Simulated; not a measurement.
# Rb4NCl: from a guess to a relaxed structure, part 2 of 4

Aim: relax a trial structure of Rb4NCl and see where it ends.

DFT PBE, scalar-relativistic, plane waves, PAW. The steps go on from the part before.

**4. Final relaxation**

input.yaml

```yaml
crystal:
  lattice:
    - [0.0, 4.57157339, 4.57157339]
    - [4.57157339, 0.0, 4.57157339]
    - [4.57157339, 4.57157339, 0.0]
  atoms:
    - { symbol: Rb, position: [0.87694487, 0.37435171, 0.37435171] }
    - { symbol: Rb, position: [0.37435171, 0.37435171, 0.37435171] }
    - { symbol: Rb, position: [0.37435171, 0.37435171, 0.87694487] }
    - { symbol: Rb, position: [0.37435171, 0.87694487, 0.37435171] }
    - { symbol: "N", position: [0.75, 0.75, 0.75], spin: 0.86 }
    - { symbol: Cl, position: [0.0, 0.0, 0.0] }
basis:
  ecutwfc: 420
kpoints:
  mp_grid: { grid: [8, 8, 8] }
hamiltonian:
  xc: pbe
scf:
  occupations: { method: gaussian, width: 0.1 }
output:
  forces: true
  stress: true
  eigenvalues: true
  populations: true
  write_density: true
  write_potential: true
  elf: true
  volumetric_format: npy
magnetization:
  spin_polarized: true
relax:
  adjacent_minimum: "off"
  f_tol: 0.01
  max_steps: 80
  cell: { stress_tol: 0.05 }
```

The run is started by

```bash
$ dft run input.yaml --threads 1 --pin off --max-ram 2048MiB --backend cpu --events-out ev --progress --plain --runs-dir out
```

Standard output:

```text
Warning: RAYON_NUM_THREADS=1 ignored (pool sized by the plan → 1); use --threads N
Engine: dft, x86_64-unknown-linux-gnu
Pseudopotentials: kind: paw
Pseudopotential: Rb, paw, valence charge 9, recommended cutoff 420 eV (normal), Rb.paw
Pseudopotential: N, paw, valence charge 5, recommended cutoff 420 eV (normal), N.paw
Pseudopotential: Cl, paw, valence charge 7, recommended cutoff 420 eV (normal), Cl.paw
Functional definition: PBE
  parameter kappa = 0.804
  parameter beta = 0.06672455060314922
  exchange = pbe_x(kappa = kappa, mu = beta*pi^2/3)
  correlation = pbe_c(beta = beta)
Crystal: 6 atoms, lattice volume = 191.085 Å³
Basis set: ecut = 420 eV, 3719 PW (Γ), exchange–correlation on 90×90×90 points (8 copies of the dense FFT grid, shifted against one another)
Bands: 31, of which v1, the nominal top of the filled ones, is band 24 counted from 1 (23 counted from 0)
Symmetry: 24 space group operations
Space group: F-43m (ITA 216), of the structure as read, at distance tolerance 5.8e-5 Å
Magnetic group: BNS 216.74 (UNI 1576), of the structure as read, at distance tolerance 5.8e-5 Å
k-points: 29 of 512 (time reversal used)
Non-local potential: Rb, projectors of the file, l = 0: 3, l = 1: 2, l = 2: 2
Non-local potential: N, projectors of the file, l = 0: 2, l = 1: 2, l = 2: 1
Non-local potential: Cl, projectors of the file, l = 0: 2, l = 1: 2, l = 2: 2
PAW form: soft (Blöchl's): semilocal exchange-correlation on the pseudo side does not see the compensation charge
PAW one-centre angular grid: Rb, 110 points (default); XC on 64 Gauss nodes
PAW one-centre angular grid: N, 110 points (default); XC on 64 Gauss nodes
PAW one-centre angular grid: Cl, 110 points (default); XC on 64 Gauss nodes
Initial density: superposition of atomic densities (chi_scale 0.1, normalization cell, long waves kept (reshape's long-wave potential 0.01 eV rms))
Starting moments: Σ|m| = 0.86 μB on 1 of 6 sites
Initial wavefunctions: pseudopotential atomic-orbital guess
Functional: x = pbe(κ = 0.804, μ = 0.2195149727645171), c = pbe(β = 0.06672455060314922)
SCF iter   1: F=—  HF=-14534.221338 eV  |F-HF|=—  |Δ(HF+E_count)|=         —  Δρ=5.16e-2 (↑4.09e-2 ↓5.16e-2)  dr2=4.09e1  dr2_m=1.01e-1  M=1.979 μB ∫|m|=2.010 μB  β_m=1.00  ethr=3.10e-3  ⟨swp⟩=10.8  Hψ=11785  notcnv=0
preconditioner: auto → Kerker (q_TF=auto, 2.167 Å⁻¹)  [metal: Δε(μ)=0.023 eV  Ē_g=11.613 eV  σ=0.100 eV  W_gap=0.13  n_scr=26 (ndim 8)  ℏωp=16.5 eV  f_vac=0.000  D(μ)=6.26/eV (n_scr^D=58)]
spin=Collinear: Kerker preconditioning applied to the charge; magnetization (m = ρ↑ − ρ↓) channel mixes plain (no charge-response kernel on spin).
SCF iter   2: F=—  HF=-14529.973711 eV  |F-HF|=—  |Δ(HF+E_count)|=    4.25e0  Δρ=1.61e-2 (↑1.61e-2 ↓1.56e-2)  dr2=5.70e0  dr2_m=1.71e-2  M=1.117 μB ∫|m|=1.401 μB  β_m=0.30  ethr=3.10e-3  ⟨swp⟩=3.5  Hψ=3639  notcnv=0  defer=68
SCF iter   3: F=—  HF=-14529.200992 eV  |F-HF|=—  |Δ(HF+E_count)|=   7.73e-1  Δρ=8.97e-3 (↑8.97e-3 ↓8.08e-3)  dr2=2.31e0  dr2_m=6.94e-3  M=1.148 μB ∫|m|=1.417 μB  β_m=0.30  ethr=3.10e-3  ⟨swp⟩=2.2  Hψ=2774  notcnv=0  defer=76
SCF iter   4: F=—  HF=-14528.726282 eV  |F-HF|=—  |Δ(HF+E_count)|=   4.75e-1  Δρ=6.64e-3 (↑4.77e-3 ↓6.64e-3)  dr2=5.84e-1  dr2_m=2.14e-2  M=0.909 μB ∫|m|=1.234 μB  β_m=0.30  ethr=3.10e-3  ⟨swp⟩=2.6  Hψ=2684  notcnv=0  defer=88
SCF iter   5: F=—  HF=-14528.585074 eV  |F-HF|=—  |Δ(HF+E_count)|=   1.41e-1  Δρ=7.70e-3 (↑7.70e-3 ↓5.15e-3)  dr2=2.68e-1  dr2_m=2.13e-2  M=0.808 μB ∫|m|=1.203 μB  β_m=0.30  ethr=1.22e-3  ⟨swp⟩=3.4  Hψ=3298  notcnv=0  defer=105
SCF iter   6: F=—  HF=-14528.597721 eV  |F-HF|=—  |Δ(HF+E_count)|=   1.26e-2  Δρ=9.24e-3 (↑2.73e-3 ↓9.24e-3)  dr2=4.59e-1  dr2_m=4.00e-2  M=0.572 μB ∫|m|=1.035 μB  β_m=0.30  ethr=5.59e-4  ⟨swp⟩=2.1  Hψ=3649  notcnv=0  defer=103
SCF iter   7: F=—  HF=-14528.591789 eV  |F-HF|=—  |Δ(HF+E_count)|=   5.93e-3  Δρ=3.15e-3 (↑2.48e-3 ↓3.15e-3)  dr2=5.50e-2  dr2_m=8.90e-3  M=0.679 μB ∫|m|=1.086 μB  β_m=1.00  ethr=5.59e-4  ⟨swp⟩=2.0  Hψ=1923  notcnv=0  defer=103
SCF iter   8: F=—  HF=-14528.598120 eV  |F-HF|=—  |Δ(HF+E_count)|=   6.33e-3  Δρ=2.03e-3 (↑9.46e-4 ↓2.03e-3)  dr2=3.74e-2  dr2_m=1.06e-3  M=0.626 μB ∫|m|=1.025 μB  β_m=0.30  ethr=1.15e-4  ⟨swp⟩=2.0  Hψ=2073  notcnv=0  defer=103
SCF iter   9: F=—  HF=-14528.595485 eV  |F-HF|=—  |Δ(HF+E_count)|=   2.63e-3  Δρ=6.68e-4 (↑6.68e-4 ↓5.93e-4)  dr2=3.14e-3  dr2_m=5.99e-5  M=0.670 μB ∫|m|=1.043 μB  β_m=1.00  ethr=7.80e-5  ⟨swp⟩=2.0  Hψ=2245  notcnv=0  defer=103
SCF iter  10: F=—  HF=-14528.596998 eV  |F-HF|=—  |Δ(HF+E_count)|=   1.51e-3  Δρ=1.51e-3 (↑4.96e-4 ↓1.51e-3)  dr2=1.77e-2  dr2_m=7.59e-4  M=0.613 μB ∫|m|=1.010 μB  β_m=0.30  ethr=6.53e-6  ⟨swp⟩=2.0  Hψ=3095  notcnv=0  defer=103
SCF iter  11: F=—  HF=-14528.596120 eV  |F-HF|=—  |Δ(HF+E_count)|=   8.78e-4  Δρ=4.20e-4 (↑1.82e-4 ↓4.20e-4)  dr2=9.05e-4  dr2_m=1.05e-4  M=0.638 μB ∫|m|=1.021 μB  β_m=1.00  ethr=6.53e-6  ⟨swp⟩=2.0  Hψ=1891  notcnv=0  defer=103
SCF iter  12: F=—  HF=-14528.596218 eV  |F-HF|=—  |Δ(HF+E_count)|=   9.79e-5  Δρ=2.42e-4 (↑1.29e-4 ↓2.42e-4)  dr2=5.60e-4  dr2_m=2.37e-5  M=0.631 μB ∫|m|=1.018 μB  β_m=0.30  ethr=1.88e-6  ⟨swp⟩=1.9  Hψ=1925  notcnv=0  defer=103
SCF iter  13: F=—  HF=-14528.596286 eV  |F-HF|=—  |Δ(HF+E_count)|=   6.75e-5  Δρ=1.07e-4 (↑5.23e-5 ↓1.07e-4)  dr2=4.74e-5  dr2_m=6.98e-6  M=0.634 μB ∫|m|=1.019 μB  β_m=1.00  ethr=1.17e-6  ⟨swp⟩=2.0  Hψ=1872  notcnv=0  defer=103
SCF iter  14: F=—  HF=-14528.596467 eV  |F-HF|=—  |Δ(HF+E_count)|=   1.82e-4  Δρ=5.90e-5 (↑4.37e-5 ↓5.90e-5)  dr2=1.25e-5  dr2_m=3.60e-6  M=0.631 μB ∫|m|=1.020 μB  β_m=0.30  ethr=9.88e-8  ⟨swp⟩=2.0  Hψ=2864  notcnv=0  defer=103
SCF iter  15: F=—  HF=-14528.596492 eV  |F-HF|=—  |Δ(HF+E_count)|=   2.48e-5  Δρ=4.15e-5 (↑4.15e-5 ↓4.11e-5)  dr2=8.34e-7  dr2_m=2.84e-6  M=0.631 μB ∫|m|=1.021 μB  β_m=0.30  ethr=2.61e-8  ⟨swp⟩=2.0  Hψ=2132  notcnv=0  defer=103
Mixer restart at iter 15: flushing history
spin-set hold released at iteration 15 (site moments contracting): the magnetisation degrees of freedom join the quasi-Newton model from the next iteration; the mixer history was flushed
SCF iter  16: F=—  HF=-14528.596507 eV  |F-HF|=—  |Δ(HF+E_count)|=   1.46e-5  Δρ=4.39e-5 (↑4.29e-5 ↓4.39e-5)  dr2=1.25e-6  dr2_m=3.18e-6  M=0.630 μB ∫|m|=1.021 μB  β_m=0.60  ethr=1.74e-9  ⟨swp⟩=2.3  Hψ=2871  notcnv=0  defer=103
SCF iter  17: F=—  HF=-14528.596534 eV  |F-HF|=—  |Δ(HF+E_count)|=   2.74e-5  Δρ=4.76e-5 (↑4.76e-5 ↓1.70e-5)  dr2=3.29e-6  dr2_m=1.63e-6  M=0.626 μB ∫|m|=1.021 μB  β_m=0.78  ethr=1.74e-9  ⟨swp⟩=3.1  Hψ=4084  notcnv=0  defer=103
SCF iter  18: F=—  HF=-14528.596540 eV  |F-HF|=—  |Δ(HF+E_count)|=   5.74e-6  Δρ=6.25e-5 (↑2.17e-5 ↓6.25e-5)  dr2=2.31e-5  dr2_m=1.74e-6  M=0.623 μB ∫|m|=1.020 μB  β_m=0.78  ethr=1.74e-9  ⟨swp⟩=2.7  Hψ=3001  notcnv=0  defer=103
SCF iter  19: F=—  HF=-14528.596542 eV  |F-HF|=—  |Δ(HF+E_count)|=   2.45e-6  Δρ=7.16e-6 (↑7.16e-6 ↓4.57e-6)  dr2=2.14e-7  dr2_m=4.89e-8  M=0.621 μB ∫|m|=1.021 μB  β_m=0.89  ethr=1.74e-9  ⟨swp⟩=2.8  Hψ=3542  notcnv=0  defer=103
SCF iter  20: F=—  HF=-14528.596543 eV  |F-HF|=—  |Δ(HF+E_count)|=   3.51e-7  Δρ=4.65e-6 (↑4.65e-6 ↓3.80e-6)  dr2=2.91e-8  dr2_m=2.87e-8  M=0.621 μB ∫|m|=1.022 μB  β_m=0.94  ethr=2.08e-10  ⟨swp⟩=19.0  Hψ=15923  notcnv=0
SCF iter  21: F=—  HF=-14528.596543 eV  |F-HF|=—  |Δ(HF+E_count)|=   2.85e-7  Δρ=2.66e-6 (↑1.58e-6 ↓2.66e-6)  dr2=1.94e-8  dr2_m=6.53e-9  M=0.620 μB ∫|m|=1.023 μB  β_m=0.97  ethr=6.07e-11  ⟨swp⟩=9.8  Hψ=13276  notcnv=0
SCF iter  22: F=-14528.596543 eV  HF=-14528.596543 eV  |F-HF|=2.40e-9  |Δ(HF+E_count)|=   9.24e-8  Δρ=8.12e-7 (↑6.03e-7 ↓8.12e-7)  dr2=1.55e-9  dr2_m=7.81e-10  M=0.620 μB ∫|m|=1.023 μB  ethr=4.05e-11  ⟨swp⟩=9.6  Hψ=12947  notcnv=0
SCF 1 converged in 22 iterations: F = -14528.596543 eV  dr2 = 1.55e-9
relax step   1: F+E_penalty+E_count = -14528.59654323 eV  Δ(F+E_penalty+E_count) = +0.000e0 eV  max|allowed force component| = 8.124e-2 eV/Å  Δτ_max = 0.0000 Å  P = +2.613 GPa  Ω = 191.085 Å³  (22 SCF iters, dr2 threshold 1.00e-7 eV, accepted)
[... from here on, the SCF cycles and remarks between the steps are left out ...]
relax step   2: F+E_penalty+E_count = -14528.82969342 eV  Δ(F+E_penalty+E_count) = -2.332e-1 eV  max|allowed force component| = 1.319e-2 eV/Å  Δτ_max = 0.0152 Å  P = +1.975 GPa  Ω = 207.592 Å³  energy of the carried Pulay correction = -4.873e-3 eV  (13 SCF iters, dr2 threshold 6.00e-7 eV, accepted)
relax step   3: F+E_penalty+E_count = -14529.02071793 eV  Δ(F+E_penalty+E_count) = -1.910e-1 eV  max|allowed force component| = 3.723e-1 eV/Å  Δτ_max = 0.0791 Å  P = +1.302 GPa  Ω = 238.606 Å³  energy of the carried Pulay correction = -1.302e-2 eV  (12 SCF iters, dr2 threshold 6.00e-7 eV, accepted)
relax step   4: F+E_penalty+E_count = -14529.30783647 eV  Δ(F+E_penalty+E_count) = -2.871e-1 eV  max|allowed force component| = 3.963e-2 eV/Å  Δτ_max = 0.0843 Å  P = +0.562 GPa  Ω = 272.739 Å³  energy of the carried Pulay correction = -2.075e-2 eV  (11 SCF iters, dr2 threshold 6.00e-7 eV, accepted)
relax step   5: F+E_penalty+E_count = -14529.34321650 eV  Δ(F+E_penalty+E_count) = -3.538e-2 eV  max|allowed force component| = 8.083e-3 eV/Å  Δτ_max = 0.0139 Å  P = -0.187 GPa  Ω = 310.551 Å³  energy of the carried Pulay correction = -2.812e-2 eV  (11 SCF iters, dr2 threshold 6.00e-7 eV, accepted)
relax step   6: F+E_penalty+E_count = -14529.35122008 eV  Δ(F+E_penalty+E_count) = -8.004e-3 eV  max|allowed force component| = 7.416e-4 eV/Å  Δτ_max = 0.0027 Å  P = +0.003 GPa  Ω = 300.187 Å³  energy of the carried Pulay correction = -2.621e-2 eV  (11 SCF iters, dr2 threshold 8.75e-8 eV, accepted)
relax step   7: F+E_penalty+E_count = -14529.54922113 eV  Δ(F+E_penalty+E_count) = -1.980e-1 eV  max|allowed force component| = 5.717e-4 eV/Å  Δτ_max = 0.0000 Å  P = +0.618 GPa  Ω = 300.187 Å³  stress off target by 6.18e-1 GPa  SCF on the basis re-selected at this cell (its energy is not comparable with the rows above)  (11 SCF iters)
relax step   8: F+E_penalty+E_count = -14529.63580682 eV  Δ(F+E_penalty+E_count) = -8.659e-2 eV  max|allowed force component| = 2.662e-3 eV/Å  Δτ_max = 0.0030 Å  P = +0.317 GPa  Ω = 333.766 Å³  energy of the carried Pulay correction = -9.640e-3 eV  (11 SCF iters, dr2 threshold 6.00e-7 eV, accepted)
relax step   9: F+E_penalty+E_count = -14529.65794722 eV  Δ(F+E_penalty+E_count) = -2.214e-2 eV  max|allowed force component| = 3.173e-3 eV/Å  Δτ_max = 0.0021 Å  P = -0.009 GPa  Ω = 374.943 Å³  energy of the carried Pulay correction = -2.572e-2 eV  (12 SCF iters, dr2 threshold 2.52e-7 eV, accepted)
relax step  10: F+E_penalty+E_count = -14529.69477409 eV  Δ(F+E_penalty+E_count) = -3.683e-2 eV  max|allowed force component| = 3.207e-3 eV/Å  Δτ_max = 0.0000 Å  P = +0.077 GPa  Ω = 374.943 Å³  stress off target by 7.71e-2 GPa  SCF on the basis re-selected at this cell (its energy is not comparable with the rows above)  (11 SCF iters)
relax step  11: F+E_penalty+E_count = -14529.69649185 eV  Δ(F+E_penalty+E_count) = -1.718e-3 eV  max|allowed force component| = 4.559e-4 eV/Å  Δτ_max = 0.0005 Å  P = +0.026 GPa  Ω = 385.911 Å³  energy of the carried Pulay correction = -1.796e-3 eV  (10 SCF iters, dr2 threshold 1.49e-8 eV, accepted)
relax step  12: F+E_penalty+E_count = -14529.69581447 eV  Δ(F+E_penalty+E_count) = +6.774e-4 eV  max|allowed force component| = 2.986e-3 eV/Å  Δτ_max = 0.0011 Å  P = +0.000 GPa  Ω = 391.859 Å³  energy of the carried Pulay correction = -2.944e-3 eV  (13 SCF iters, accepted)
relax step  13: F+E_penalty+E_count = -14529.69884699 eV  Δ(F+E_penalty+E_count) = -3.033e-3 eV  max|allowed force component| = 2.995e-3 eV/Å  Δτ_max = 0.0000 Å  P = +0.002 GPa  Ω = 391.859 Å³  stress off target by 2.06e-3 GPa  SCF on the basis re-selected at this cell (its energy is not comparable with the rows above)  (9 SCF iters)
basis re-selected at this cell: Δ(F+E_penalty+E_count) = -3.033e-3 eV, ΔP = +0.002 GPa vs the last step (what re-selecting the basis moved, of the pressure what is left beyond the Pulay correction that the steps carried, after the strain that the cell walked since its last selection, with what the two solves' SCF thresholds leave and, on support functions, any second-order correction that the steps lacked; it is no measure of the basis error at this ecutwfc). This SCF's stress stands 2.06e-3 GPa from its target on what of the cell is left free (relax.cell.stress_tol is 5.00e-2 GPa) and its largest allowed force component is 2.99e-3 eV/Å (relax.f_tol is 1.00e-2 eV/Å): within both. The SCF that opened basis_selection 3 on the relax_step rows held site moments apart from the step before it or from the last such SCF, and the relaxation stands in the state that it held: that need not be the state that the run set out in. Its row bears moments_apart
SCF converged after 9 iterations
Magnetization: 2.2399 μB (25.1200 up, 22.8800 down)
Absolute magnetization: 2.5492 μB (∫|ρ↑−ρ↓|, with the PAW one-centre terms)
Spin contamination: 0.2240 ħ² per cell (⟨S²⟩ above its minimum at these occupations)
Per-site moments (μB) at R_I (Å): [(-0.0013256988139752322, 1.6883233153993376), (-0.0013256988139751331, 1.6883233153993376), (-0.0013256988139751815, 1.6883233153993376), (-0.0013256988139751377, 1.6883233153993376), (2.3159218184655965, 1.987142843085286), (-0.006287133151557892, 1.985908644105665)]
Free energy (F): -14529.698847 eV
Harris-Foulkes:  -14529.698847 eV  (|F-HF|=3.64e-12)
Internal energy: -14529.657866 eV  (E = F + TS)
E sigma→0 (E₀):  -14529.678356 eV
Entropy (-TS):   -0.040981 eV (-6.830 meV/atom)
Fermi energy:    1.991287 eV
--- Per-component energies (eV) ---
  E_band       = -539.311514
  E_kinetic    = 1044.799422
  E_local      = -3428.389991  (includes V_loc(G=0)·N_el)
  E_nonlocal   = 771.278378
  E_hartree    = 986.254110
  E_xc         = -682.674440
  E_vxc        = -736.514517  (∫ρ·V_xc dr)
  E_paw        = -11257.746894  (= ΣΔE_a)
  E_vpaw       = -162.993135  (= ΣTr[D̂ρ^β])
  E_aug_tail   = 0.000169  (compensation charges beyond the density's cutoff)
  E_ewald      = -1963.178621
  E_smearing   = -0.040981  (= −TS)
  E_closure    = 0.000000  (closes the sum)
  Σ components = -14529.698847   (vs F -14529.698847, Δ=0.00e0)
--- Forces (eV/Å), atoms counted from 1 ---
  atom   1  Rb     0.00299485    -0.00299485    -0.00299485
  atom   2  Rb     0.00299485     0.00299485     0.00299485
  atom   3  Rb    -0.00299485    -0.00299485     0.00299485
  atom   4  Rb    -0.00299485     0.00299485    -0.00299485
  atom   5  N     -0.00000000    -0.00000000    -0.00000000
  atom   6  Cl     0.00000000     0.00000000     0.00000000
  max |Σ_I F_I| component: 8.96e-18 eV/Å
--- Stress (GPa, compression-positive) ---
        0.002059       0.000000      -0.000000
       -0.000000       0.002059      -0.000000
       -0.000000       0.000000       0.002059
  P = ⅓ Tr σ = 0.0021 GPa (0.021 kbar)
--- Band table (eV; the first three rows and the last of 58) ---
  k-point 0 ↑: bands = ["-27.3858", "-27.3468", "-27.3468", "-27.3468", "-12.1085", "-11.9015", "-11.8293", "-11.5783", "-11.5783", "-11.5783", "-11.5047", "-11.5047", "-11.3306", "-11.3306", "-11.3306", "-11.2724", "-11.2724", "-11.2724", "-0.6244", "-0.6244", "-0.6244", "-0.4944", "-0.4944", "-0.4944", "0.4355", "3.0719", "3.2087", "3.2087", "3.2087", "4.0677", "4.4315"]
[... 3 lines left out ...]
--- Relaxed structure (10 steps of the walk, 10 accepted, 3 SCFs on fresh bases) ---
  F+E_penalty+E_count = -14529.69884699 eV   max|allowed force component| = 2.995e-3 eV/Å   (the final SCF, on the basis selected at the relaxed cell)
  cell:  # Å, volume = 391.8589 Å³
    - [-1.7961186415956954e-33, 5.808088467424953, 5.808088467424953]
    - [5.808088467424953, 4.5125888566331556e-33, 5.808088467424953]
    - [5.808088467424953, 5.808088467424953, 3.192569039361142e-33]
  atoms:
    - { symbol: Rb, position: [0.8762814046151888, 0.37457286512827054, 0.3745728651282706] }
    - { symbol: Rb, position: [0.37457286512827054, 0.37457286512827054, 0.37457286512827054] }
    - { symbol: Rb, position: [0.37457286512827054, 0.37457286512827054, 0.8762814046151888] }
    - { symbol: Rb, position: [0.37457286512827054, 0.8762814046151888, 0.3745728651282706] }
    - { symbol: N, position: [0.75, 0.75, 0.75] }
    - { symbol: Cl, position: [1.4792961796635013e-18, -1.109719178197802e-18, -4.6938255533745e-19] }
--- Löwdin populations: 6 sites ---
  site symbol       q [e]    m [muB]
     0     Rb      8.5774    -0.0485
     1     Rb      8.5774    -0.0485
     2     Rb      8.5774    -0.0485
     3     Rb      8.5774    -0.0485
     4      N      5.4924     2.3990
     5     Cl      7.7901    -0.0018
  spilling = 0.008496 (of n_electrons = 48.000000)
```

Run time: 12 min. Hardware: 1 thread of Intel Xeon Platinum 8223CL at 3.00GHz (Skylake/Cascade Lake), shared host; peak memory 0.95 GiB.

Relaxation path:

| step | energy from step 1 (eV/cell) | largest force component (eV/Å) | pressure (GPa) | volume (Å³) |
| --- | --- | --- | --- | --- |
| 1 | 0.0000 | 0.0812 | 2.61 | 191.09 |
| 2 | -0.2332 | 0.0132 | 1.97 | 207.59 |
| 3 | -0.4242 | 0.3723 | 1.30 | 238.61 |
| 4 | -0.7113 | 0.0396 | 0.56 | 272.74 |
| 5 | -0.7467 | 0.0081 | -0.19 | 310.55 |
| 6 | -0.7547 | 0.0007 | 0.00 | 300.19 |
| 7 | -0.9527 | 0.0006 | 0.62 | 300.19 |
| 8 | -1.0393 | 0.0027 | 0.32 | 333.77 |
| 9 | -1.0614 | 0.0032 | -0.01 | 374.94 |
| 10 | -1.0982 | 0.0032 | 0.08 | 374.94 |
| 11 | -1.0999 | 0.0005 | 0.03 | 385.91 |
| 12 | -1.0993 | 0.0030 | 0.00 | 391.86 |
| 13 | -1.1023 | 0.0030 | 0.00 | 391.86 |

Step 1 is the start. Steps 7, 10, 13 each repeat the geometry before them on a plane-wave basis chosen anew, so the energy can jump there without any move.

Lengths and angles in the start's conventional setting:

|  | before | after | change |
| --- | --- | --- | --- |
| a (Å) | 9.143 | 11.616 | +27.0 % |
| b (Å) | 9.143 | 11.616 | +27.0 % |
| c (Å) | 9.143 | 11.616 | +27.0 % |
| volume (Å³/atom) | 31.85 | 65.31 | +105.1 % |
| shortest distance (Å) | 3.216 | 4.093 | +27.3 % |
| space group (0.01 Å) | F-43m | F-43m | same |

Forces and stress were held to the start's 24 operations: a distortion of lower symmetry was not tested.

Per atom:

| atom | moment in the atom's sphere (μB) | Löwdin electrons |
| --- | --- | --- |
| Rb1 | 0.00 | 8.58 |
| Rb2 | 0.00 | 8.58 |
| Rb3 | 0.00 | 8.58 |
| Rb4 | 0.00 | 8.58 |
| N5 | 2.32 | 5.49 |
| Cl6 | -0.01 | 7.79 |

The Löwdin counts miss 0.41 of the 48 electrons, which the atomic orbitals do not span, so they are no charges.

Axes a, b and c in the maps are those of this run's conventional cell (a, b, c = 11.616, 11.616, 11.616 Å).

Density in a lattice plane of the grid's cell (edges 11.62 and 11.62 Å, at 0.125 of the third edge), which holds Rb.

Ten even steps from '0' (0.00 e/Å³) to '9' (2.04 e/Å³):
```
000000002420000000000000
000000029992000000000000
000000029892000000000000
000000003420000000000000
000000000000000000000000
002430000000000000000000
029892000000000000000000
029992000000000000000000
002420000000000000000000
000000000000000000000000
000000000000000000002420
000000000000000000029992
000000000000000000029892
000000000000000000003420
000000000000000000000000
000000000000002430000000
000000000000029892000000
000000000000029992000000
000000000000002420000000
000000000000000000000000
```
Columns run along the first of these edges and rows up along the second, over one cell in 24 and 20 even steps from the bottom left corner. Atoms in the plane (fractional): Rb at (0.37, 0.87), Rb at (0.87, 0.37), Rb at (0.13, 0.63), Rb at (0.63, 0.13).

ELF in the same plane.

Ten even steps from '0' (0.01) to '9' (0.87):
```
653000069994011000000135
321000299399102100000012
000010299399201000100000
000001049996000012321000
002210101220000013431000
069994010000000012321000
299399201000000000100010
199399200012321000000120
049996000035653000000011
101210000146764100001210
011000000135653000069994
102100000012321000299399
201000100000000010299399
000012321000000001049996
000013431000002210101220
000012321000069994010000
000000100010299399201000
321000000120199399200012
653000000011049996000035
764100001210101210000146
```
Columns run along the first of these edges and rows up along the second, over one cell in 24 and 20 even steps from the bottom left corner. Atoms in the plane (fractional): Rb at (0.37, 0.87), Rb at (0.87, 0.37), Rb at (0.13, 0.63), Rb at (0.63, 0.13).

Both are smooth fields of the valence electrons: close to the nuclei they are not physical.

Spin density (up less down) in a lattice plane of the grid's cell (edges 11.62 and 11.62 Å, at 0.125 of the third edge), which holds Rb.

Ten even steps from '0' (0.00 e/Å³) to '9' (0.02 e/Å³):
```
000000000011100000000000
000000001000000000010000
000000000010000011221100
000011110000000125652100
000011111000000137973100
000001111000000125652100
001000000000000112211000
000010000000000001000000
111000000000000000000000
110000000000000000000001
100000000000000000000011
000000010000000000001000
000011221100000000000010
000125652100000011110000
000137973100000011111000
000125652100000001111000
000112211000001000000000
000001000000000010000000
000000000000111000000000
000000000001110000000000
```
Columns run along the first of these edges and rows up along the second, over one cell in 24 and 20 even steps from the bottom left corner. Atoms in the plane (fractional): Rb at (0.37, 0.87), Rb at (0.87, 0.37), Rb at (0.13, 0.63), Rb at (0.63, 0.13).

Maxima of ELF outside the ion cores: 0.87 in the shell around Cl, 0.8 Å from Cl; 0.87 in the shell around N, 0.7 Å from N; 0.77 between the atoms, 2.5 Å from Rb.

(Continued in part 3 of 4.)
